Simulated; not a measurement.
# YScO2 under changes of volume

One of the cells (17.077 Å³/atom); the others are scaled copies at fixed shape and fractional positions:

```
Y Sc O
1.0
     1.79327    1.03535    6.13181
    -1.79327    1.03535    6.13181
     0.00000   -2.07069    6.13181
Y Sc O
1 1 2
Cartesian
  0.0000 0.0000 9.1977
  0.0000 0.0000 0.0000
  0.0000 0.0000 16.3723
  0.0000 0.0000 2.0231
```

The cell comes from a database or a generator and needn't be the stable form of this composition.

* Program: an electronic-structure code
* Functional: LDA
* Potentials or basis: built-in PAW
* Cutoff: 420 eV (not typed: the program's choice for these potentials)
* k mesh: 9 × 9 × 9
* Occupations: fermi-dirac, width 0.05 eV
* Spin: no spin polarisation

```tsv
volume (Å³/atom)	energy over the lowest point (meV/atom)	pressure (GPa)	largest force (eV/Å)
16.052	0.00	-1.3	0.049
16.394	5.63	-3.9	0.022
16.736	?	?	?
17.077	32.32	-8.4	0.028
17.419	52.36	-10.3	0.050
17.760	76.22	-12.0	0.071
18.102	103.55	-13.5	0.091
```

Question: What does the run at 16.736 Å³/atom give?

Answer: Energy over the lowest point 16.55 meV/atom; pressure -6.3 GPa; largest force 0.004 eV/Å.

Worked out: A Birch-Murnaghan fit of order 3 (a polynomial in V^(-2/3)) to the other rows has its minimum at 15.90 Å³/atom, just outside them, with B0 = V·E''(V) = 137 GPa and B' = 4.1 at fixed shape and positions, which overstates the stiffness. It gives 16.60 meV/atom at 16.736 Å³/atom, against the run's 16.55, and -dE/dV = -6.3 GPa, against -6.3.

Energies are extrapolated to zero smearing.

Caveats: the PAW data sets come from PBE, with cores solved anew for the run's functional, which leaves a small shift of forces and pressure.

Run times: 7 timed runs behind this (LDA single point; inputs of 4 atoms) took 3.2 to 4.6 s of wall time each (median 3.3 s), on 2 threads of Arm Neoverse V2. Launch command: `dft run input.yaml --threads 2 --pin off --max-ram 5632MiB --backend cpu --events-out ev --progress --plain --runs-dir out`. The hosts were shared, and the program was a development build.
